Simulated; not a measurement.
**InH₃+ (doublet): one geometry, many settings at angle H3–In1–H4 = 138.2°**

Aim: run InH₃+ (doublet) at one geometry under a spread of methods and options, and see what each costs and gives.

Method: the settings change from run to run; program: unnamed code, Gaussian basis.

32 further runs of the same task are left out: 16 for a known fault of the program, 2 for a mislabelled method, 11 that didn't finish, 3 set aside as unsound or not needed.

## 1. What is computed

The geometry derives from a PBE0/def2-TZVP stationary point (not a proven minimum). One angle is set to the value named; bond lengths are kept. No spin-orbit coupling is included. Elements past krypton take def2 core potentials.

4 atoms, charge 1, spin multiplicity 2.

Atoms are counted from 1 here; the program's logs count them from 0.

Bond lengths: In1–H3 1.669 Å, In1–H4 1.668 Å. Angles: H3–In1–H4 138.2°.

## 2. MP2 on ROHF/def2-SVP

The input, in.yaml:

```yaml
crystal:
  periodic: [false, false, false]
  atoms:
    - {symbol: In, position_ang: [0.000000, -0.009938, 0.000298]}
    - {symbol: H, position_ang: [0.000000, 2.341901, -0.068690]}
    - {symbol: H, position_ang: [0.000000, -0.649780, -1.540651]}
    - {symbol: H, position_ang: [0.000000, -0.560003, 1.575396]}
basis:
  gaussian: {orbitals: def2-SVP}
total_charge: 1
magnetization: {spin_polarized: false, initial_magnetization: 1}
correlation: {method: mp2, electrons: all}
scf: {lower_state_search: light}
```

The run is started by

```sh
dft run in.yaml --threads 1 --pin off --events-out ev --progress --plain --max-ram 2393MiB
```

The program printed:

```text
Functional definition: HF
  name "HF"
  cite "Fock, Z. Phys. 61, 126 (1930) doi:10.1007/BF01340294"
  parent pbe
  exchange = exact_x
  correlation = 0
492 factors; integrals over basis functions are off by at most 6.8e-4 eV
mean field evaluation 1: about -5184.6520 eV, gradient 8.9e0 eV
mean field evaluation 2: about -5184.6680 eV, gradient 8.9e0 eV
mean field evaluation 4: about -5185.7632 eV, gradient 8.3e-1 eV
mean field evaluation 8: about -5185.7669 eV, gradient 1.6e-1 eV
mean field -5185.76721059 eV, -190.5734299499 hartree, gradient 3.9e-6 eV, S^2 0.750000; 0 other end points of the search recorded, 0 dependent functions left out
mean field evaluation 16: about -5185.5937 eV, gradient 2.8e0 eV
reference -5185.76721059 eV, -190.5734299499 hartree; 12, 11 occupied and 29, 30 virtual orbitals, 492 factors
second order -2.49361620 eV of doubles, -0.00465615 eV of singles
Total energy: -5188.26548295 eV, -190.6652397656 hartree
```

Run time: 0.36 s. Hardware: 1 thread of Arm Neoverse V2, shared host.

## 3. BCCD on ROHF/def2-mTZVP

in.yaml, as its differences from that of step 2:

```diff
@@ -8,6 +8,6 @@
 basis:
-  gaussian: {orbitals: def2-SVP}
+  gaussian: {orbitals: def2-mTZVP}
 total_charge: 1
 magnetization: {spin_polarized: false, initial_magnetization: 1}
-correlation: {method: mp2, electrons: all}
-scf: {lower_state_search: light}
+correlation: {method: bccd, electrons: valence, diis_vectors: 1}
+scf: {omitted_lower_state_checks: [cluster_reference]}
```

Same command.

The program printed, cut to the lines that bear on the results:

```text
Functional definition: HF
  name "HF"
  cite "Fock, Z. Phys. 61, 126 (1930) doi:10.1007/BF01340294"
  parent pbe
[...]
546 factors; integrals over basis functions are off by at most 2.0e-4 eV
[...]
mean field -5185.79764407 eV, -190.5745483596 hartree, gradient 5.8e-6 eV, S^2 0.750000; 0 other end points of the search recorded, 0 dependent functions left out
4 core orbitals not correlated: weight in the atoms' cores, before any rotation towards them, 1.000 or more for the frozen orbitals, at most 0.000 for the correlated occupied ones
reference -5185.79764407 eV, -190.5745483596 hartree; 8, 7 occupied and 33, 34 virtual orbitals, 546 factors
second order -2.66829865 eV of doubles, -0.00403950 eV of singles
cycle   1  -2.93050327 eV  change   -2.6e-1 eV  update   6.3e-2
[...]
cycle  14  -3.14657081 eV  change   -1.3e-5 eV  update   8.6e-6
Total energy: -5188.94421488 eV, -190.6901827041 hartree
Checks for a lower state left out: cluster_reference
```

It took 1.3 s on 1 thread of Arm Neoverse V2, shared host.

From the report: correlation -3.1466 eV; largest double amplitude 0.05.

## 4. CCSD on UHF/def2-SVP

The input, in.yaml:

```yaml
crystal:
  periodic: [false, false, false]
  atoms:
    - {symbol: In, position_ang: [0.000000, -0.009938, 0.000298]}
    - {symbol: H, position_ang: [0.000000, 2.341901, -0.068690]}
    - {symbol: H, position_ang: [0.000000, -0.649780, -1.540651]}
    - {symbol: H, position_ang: [0.000000, -0.560003, 1.575396]}
basis:
  gaussian: {orbitals: def2-SVP}
total_charge: 1
magnetization: {spin_polarized: true, initial_magnetization: 1}
correlation: {method: ccsd, electrons: valence}
scf: {lower_state_search: off}
output: {forces: true}
```

The command is unchanged.

The program printed, cut to the lines that bear on the results:

```text
Functional definition: HF
  name "HF"
  cite "Fock, Z. Phys. 61, 126 (1930) doi:10.1007/BF01340294"
  parent pbe
[...]
492 factors; integrals over basis functions are off by at most 6.8e-4 eV
[...]
mean field -5185.77633147 eV, -190.5737651362 hartree, gradient 5.9e-6 eV, S^2 0.752267; 0 other end points of the search recorded, 0 dependent functions left out
4 core orbitals not correlated: weight in the atoms' cores, before any rotation towards them, 1.000 or more for the frozen orbitals, at most 0.000 for the correlated occupied ones
reference -5185.77633147 eV, -190.5737651362 hartree; 8, 7 occupied and 29, 30 virtual orbitals, 492 factors
second order -2.06294108 eV of doubles, -0.00000000 eV of singles
cycle   1  -2.38667145 eV  change   -3.2e-1 eV  update   5.5e-2
[...]
cycle  13  -2.57543618 eV  change    1.2e-6 eV  update   6.1e-7
[...]
Total energy: -5188.35176765 eV, -190.6684106701 hartree
Atom 0 at     0.000000    -0.009938     0.000298 Å, force     0.000000    -0.923007     0.024905 eV/Å
Atom 1 at     0.000000     2.341901    -0.068690 Å, force     0.000000    -0.064097     0.001928 eV/Å
Atom 2 at     0.000000    -0.649780    -1.540651 Å, force    -0.000000     0.474688    -0.676808 eV/Å
Atom 3 at     0.000000    -0.560003     1.575396 Å, force    -0.000000     0.512415     0.649975 eV/Å
Dipole moment:     0.000000     0.394392    -0.011447 e Å
Checks for a lower state left out: starts, cluster_reference, orbital_swaps, neighbouring_geometries, increment
```

It took 2.3 s on 1 thread of Arm Neoverse V2, shared host.

From the report: ⟨S²⟩ of the determinant 0.752 (pure doublet: 0.75); correlation -2.5754 eV; T1 0.011; largest double amplitude 0.05.

## 5. MP2 on ROHF/def2-SVP

in.yaml, as its differences from that of step 4:

```diff
@@ -10,5 +10,4 @@
 total_charge: 1
-magnetization: {spin_polarized: true, initial_magnetization: 1}
-correlation: {method: ccsd, electrons: valence}
-scf: {lower_state_search: off}
+magnetization: {spin_polarized: false, initial_magnetization: 1}
+correlation: {method: mp2, electrons: valence}
 output: {forces: true}
```

Launched as before.

The program printed, cut to the lines that bear on the results:

```text
Functional definition: HF
  name "HF"
  cite "Fock, Z. Phys. 61, 126 (1930) doi:10.1007/BF01340294"
  parent pbe
[...]
492 factors; integrals over basis functions are off by at most 6.8e-4 eV
[...]
mean field -5185.76721059 eV, -190.5734299499 hartree, gradient 3.9e-6 eV, S^2 0.750000; 0 other end points of the search recorded, 0 dependent functions left out
[...]
4 core orbitals not correlated: weight in the atoms' cores, before any rotation towards them, 1.000 or more for the frozen orbitals, at most 0.000 for the correlated occupied ones
reference -5185.76721059 eV, -190.5734299499 hartree; 8, 7 occupied and 29, 30 virtual orbitals, 492 factors
second order -2.06375460 eV of doubles, -0.00464755 eV of singles
[...]
Total energy: -5187.83561274 eV, -190.6494423271 hartree
Atom 0 at     0.000000    -0.009938     0.000298 Å, force     0.000000    -1.145627     0.031147 eV/Å
Atom 1 at     0.000000     2.341901    -0.068690 Å, force    -0.000000    -0.009195     0.000372 eV/Å
Atom 2 at     0.000000    -0.649780    -1.540651 Å, force     0.000000     0.562441    -0.543413 eV/Å
Atom 3 at     0.000000    -0.560003     1.575396 Å, force    -0.000000     0.592381     0.511894 eV/Å
Dipole moment:    -0.000000     0.421435    -0.012207 e Å
```

Run time: 0.6 s. Hardware: 1 thread of Arm Neoverse V2, shared host.

## 6. MP2 on UHF/def2-mTZVP

in.yaml, as its differences from that of step 5:

```diff
@@ -8,5 +8,5 @@
 basis:
-  gaussian: {orbitals: def2-SVP}
+  gaussian: {orbitals: def2-mTZVP}
 total_charge: 1
-magnetization: {spin_polarized: false, initial_magnetization: 1}
+magnetization: {spin_polarized: true, initial_magnetization: 1}
 correlation: {method: mp2, electrons: valence}
```

Same command.

The program printed, cut to the lines that bear on the results:

```text
Functional definition: HF
  name "HF"
  cite "Fock, Z. Phys. 61, 126 (1930) doi:10.1007/BF01340294"
  parent pbe
[...]
546 factors; integrals over basis functions are off by at most 2.0e-4 eV
[...]
mean field -5185.80606777 eV, -190.5748579251 hartree, gradient 2.4e-6 eV, S^2 0.752262; 0 other end points of the search recorded, 0 dependent functions left out
4 core orbitals not correlated: weight in the atoms' cores, before any rotation towards them, 1.000 or more for the frozen orbitals, at most 0.000 for the correlated occupied ones
reference -5185.80606777 eV, -190.5748579251 hartree; 8, 7 occupied and 33, 34 virtual orbitals, 546 factors
second order -2.66776131 eV of doubles, -0.00000000 eV of singles
[...]
Total energy: -5188.47382908 eV, -190.6728963450 hartree
Atom 0 at     0.000000    -0.009938     0.000298 Å, force     0.000000    -1.174001     0.031946 eV/Å
Atom 1 at     0.000000     2.341901    -0.068690 Å, force    -0.000000     0.082125    -0.002323 eV/Å
Atom 2 at     0.000000    -0.649780    -1.540651 Å, force    -0.000000     0.527386    -0.667824 eV/Å
Atom 3 at     0.000000    -0.560003     1.575396 Å, force    -0.000000     0.564490     0.638201 eV/Å
Dipole moment:     0.000000     0.390569    -0.011325 e Å
```

It took 0.78 s on 1 thread of Arm Neoverse V2, shared host.

From the report: ⟨S²⟩ of the determinant 0.752 (pure doublet: 0.75).

## 7. CCSD on ROHF/def2-TZVP

in.yaml, as its differences from that of step 6:

```diff
@@ -8,6 +8,5 @@
 basis:
-  gaussian: {orbitals: def2-mTZVP}
+  gaussian: {orbitals: def2-TZVP, fitting: {mean_field: def2-universal-jkfit}}
 total_charge: 1
-magnetization: {spin_polarized: true, initial_magnetization: 1}
-correlation: {method: mp2, electrons: valence}
-output: {forces: true}
+magnetization: {spin_polarized: false, initial_magnetization: 1}
+correlation: {method: ccsd, electrons: outside_noble_gas}
```

The command is unchanged.

The program printed, cut to the lines that bear on the results:

```text
Functional definition: HF
  name "HF"
  cite "Fock, Z. Phys. 61, 126 (1930) doi:10.1007/BF01340294"
  parent pbe
[...]
272 factors; integrals over basis functions are off by at most 9.9e-1 eV
[...]
mean field -5186.02909727 eV, -190.5830541079 hartree, gradient 2.5e-6 eV, S^2 0.750000; 0 other end points of the search recorded, 0 dependent functions left out
9 core orbitals not correlated: weight in the atoms' cores, before any rotation towards them, 0.994 or more for the frozen orbitals, at most 0.004 for the correlated occupied ones
reference -5186.02909727 eV, -190.5830541079 hartree; 3, 2 occupied and 56, 57 virtual orbitals, 272 factors
second order -1.44668444 eV of doubles, -0.00404644 eV of singles
cycle   1  -1.75650868 eV  change   -3.1e-1 eV  update   4.9e-2
[...]
cycle  11  -1.91687296 eV  change   -2.3e-6 eV  update   5.0e-6
Total energy: -5187.94597023 eV, -190.6534978898 hartree
```

Run time: 0.72 s. Hardware: 1 thread of Arm Neoverse V2, shared host.

From the report: correlation -1.9169 eV; T1 0.018; largest double amplitude 0.04.

## 8. MRCISD+Q(relaxed)(1,4)/def2-SVP

in.yaml, as its differences from that of step 7:

```diff
@@ -8,5 +8,7 @@
 basis:
-  gaussian: {orbitals: def2-TZVP, fitting: {mean_field: def2-universal-jkfit}}
+  gaussian: {orbitals: def2-SVP, point_charges: [{charge: 1.00, position_ang: [4.156, -0.288, -0.878]}]}
 total_charge: 1
 magnetization: {spin_polarized: false, initial_magnetization: 1}
-correlation: {method: ccsd, electrons: outside_noble_gas}
+hamiltonian: {pseudopotentials: {relativity: scalar}}
+correlation: {method: fic_mrcisd_q_relaxed, electrons: outside_noble_gas, active_space: {window: {electrons: 1, orbitals: 4}}}
+scf: {lower_state_search: light}
```

The command is unchanged.

The program printed, cut to the lines that bear on the results:

```text
Functional definition: HF
  name "HF"
  cite "Fock, Z. Phys. 61, 126 (1930) doi:10.1007/BF01340294"
  parent pbe
[...]
492 factors; integrals over basis functions are off by at most 6.8e-4 eV
[...]
mean field -5182.43316696 eV, -190.4509061066 hartree, gradient 3.1e-6 eV, S^2 0.750000; 0 other end points of the search recorded, 0 dependent functions left out
reference -5182.43316696 eV, -190.4509061066 hartree; 12, 11 occupied and 29, 30 virtual orbitals, 492 factors
state -5182.43316696 eV, -190.4509061066 hartree
contracted CI cycle   1: correlation 0.00000000 eV, 0.0000000000 hartree, residual 9.13e0 eV
contracted CI cycle   2: correlation -1.65482985 eV, -0.0608138752 hartree, residual 1.79e0 eV
contracted CI cycle   3: correlation -1.72844240 eV, -0.0635190864 hartree, residual 5.57e-1 eV
contracted CI cycle   4: correlation -1.73768403 eV, -0.0638587102 hartree, residual 2.51e-1 eV
contracted CI cycle   5: correlation -1.73943496 eV, -0.0639230557 hartree, residual 8.90e-2 eV
contracted CI cycle   6: correlation -1.73965461 eV, -0.0639311277 hartree, residual 2.97e-2 eV
contracted CI cycle   7: correlation -1.73967258 eV, -0.0639317881 hartree, residual 8.94e-3 eV
contracted CI cycle   8: correlation -1.73967451 eV, -0.0639318592 hartree, residual 2.95e-3 eV
contracted CI cycle   9: correlation -1.73967472 eV, -0.0639318668 hartree, residual 1.09e-3 eV
state -5182.43316696 eV, -190.4509061066 hartree; corrected -5184.26620247 eV, -190.5182689189 hartree
WARN: 3 active orbitals are nearly empty or full. The corrections depend on them more than the energy does, and are more stable in an active space without them
Total energy: -5184.26620247 eV, -190.5182689189 hartree
Relativity: scalar
```

Run time: 1.3 s. Hardware: 1 thread of Arm Neoverse V2, shared host.

From the report: 4 determinants; active occupations 1.00, 0.00, 0.00, 0.00. The report marks this result as in doubt.

## 9. HF/def2-SVP

The input, in.yaml:

```yaml
crystal:
  periodic: [false, false, false]
  atoms:
    - {symbol: In, position_ang: [0.000000, -0.009938, 0.000298]}
    - {symbol: H, position_ang: [0.000000, 2.341901, -0.068690]}
    - {symbol: H, position_ang: [0.000000, -0.649780, -1.540651]}
    - {symbol: H, position_ang: [0.000000, -0.560003, 1.575396]}
basis:
  gaussian: {orbitals: def2-SVP}
total_charge: 1
magnetization: {spin_polarized: true, initial_magnetization: 1}
hamiltonian: {xc: hf}
accuracy: high
output: {forces: true, orbitals: {seedname: orbitals}}
```

Same command.

The program printed, cut to the lines that bear on the results:

```text
Functional definition: HF
  name "HF"
  cite "Fock, Z. Phys. 61, 126 (1930) doi:10.1007/BF01340294"
  parent pbe
[...]
962 factors; integrals over basis functions are off by at most 2.8e-9 eV
[...]
mean field -5185.77640259 eV, -190.5737677495 hartree, gradient 2.7e-8 eV, S^2 0.752267; 0 other end points of the search recorded, 0 dependent functions left out
[...]
reference -5185.77640259 eV, -190.5737677495 hartree; 12, 11 occupied and 29, 30 virtual orbitals, 962 factors
Total energy: -5185.77640259 eV, -190.5737677495 hartree
Atom 0 at     0.000000    -0.009938     0.000298 Å, force     0.000000    -1.191240     0.032455 eV/Å
Atom 1 at     0.000000     2.341901    -0.068690 Å, force    -0.000000     0.064581    -0.001808 eV/Å
Atom 2 at     0.000000    -0.649780    -1.540651 Å, force     0.000000     0.545472    -0.644043 eV/Å
Atom 3 at     0.000000    -0.560003     1.575396 Å, force    -0.000000     0.581186     0.613396 eV/Å
Dipole moment:    -0.000000     0.452910    -0.013114 e Å
```

Wall time 0.9 s (1 thread of Arm Neoverse V2, shared host).

From the report: ⟨S²⟩ of the determinant 0.752 (pure doublet: 0.75).

## 10. CCSD(T) on ROHF/def2-SVP

in.yaml, as its differences from that of step 9:

```diff
@@ -10,5 +10,4 @@
 total_charge: 1
-magnetization: {spin_polarized: true, initial_magnetization: 1}
-hamiltonian: {xc: hf}
-accuracy: high
-output: {forces: true, orbitals: {seedname: orbitals}}
+magnetization: {spin_polarized: false, initial_magnetization: 1}
+correlation: {method: ccsd_t, electrons: outside_noble_gas}
+scf: {lower_state_search: full}
```

Same command.

The program printed, cut to the lines that bear on the results:

```text
Functional definition: HF
  name "HF"
  cite "Fock, Z. Phys. 61, 126 (1930) doi:10.1007/BF01340294"
  parent pbe
[...]
492 factors; integrals over basis functions are off by at most 6.8e-4 eV
[...]
mean field -5185.76721059 eV, -190.5734299499 hartree, gradient 3.9e-6 eV, S^2 0.750000; 3 other end points of the search recorded, 0 dependent functions left out
9 core orbitals not correlated: weight in the atoms' cores, before any rotation towards them, 0.994 or more for the frozen orbitals, at most 0.003 for the correlated occupied ones
reference -5185.76721059 eV, -190.5734299499 hartree; 3, 2 occupied and 29, 30 virtual orbitals, 492 factors
second order -1.30286939 eV of doubles, -0.00414611 eV of singles
cycle   1  -1.60943521 eV  change   -3.0e-1 eV  update   4.9e-2
[...]
cycle  11  -1.76813086 eV  change   -3.0e-6 eV  update   4.4e-6
perturbative correction -0.02032636 eV, -0.0007469800 hartree
Total energy: -5187.55566781 eV, -190.6391545404 hartree
```

It took 0.66 s on 1 thread of Arm Neoverse V2, shared host.

From the report: correlation -1.7885 eV; T1 0.018; largest double amplitude 0.05.

## 11. All runs side by side

Where basis and cores are those of an earlier FCI/def2-SVP run (-5187.5641 eV), and the state is the same kind, the miss against it is given. † marks a result that the program doubts.

| level | correlated | functions | energy (eV) | from FCI (meV) | time |
| --- | --- | --- | --- | --- | --- |
| MP2 on ROHF/def2-SVP | all | 41 | -5188.2655 |  | 0.36 s |
| BCCD on ROHF/def2-mTZVP | valence | 45 | -5188.9442 |  | 1.3 s |
| CCSD on UHF/def2-SVP | valence | 41 | -5188.3518 |  | 2.3 s |
| MP2 on ROHF/def2-SVP | valence | 41 | -5187.8356 |  | 0.6 s |
| MP2 on UHF/def2-mTZVP | valence | 45 | -5188.4738 |  | 0.78 s |
| CCSD on ROHF/def2-TZVP | outside noble gas | 68 | -5187.9460 |  | 0.72 s |
| MRCISD+Q(relaxed)(1,4)/def2-SVP (beside a point charge, relativity set) † | outside noble gas | 41 | -5184.2662 |  | 1.3 s |
| HF/def2-SVP |  | 41 | -5185.7764 | 1787.7 | 0.9 s |
| CCSD(T) on ROHF/def2-SVP | outside noble gas | 41 | -5187.5557 | 8.4 | 0.66 s |

## 12. Results

| quantity | value |
| --- | --- |
| runs | 9 |
| quickest | MP2 on ROHF/def2-SVP, 0.36 s |
| slowest | CCSD on UHF/def2-SVP, 2.3 s |

Total energies in different bases, with other cores or another treatment of relativity can't be set against each other. CCSD on UHF/def2-SVP took 6 times as long as MP2 on ROHF/def2-SVP; the jobs differ in more than the method. Hartree-Fock, CASSCF and CASCI lack dynamic correlation by design.
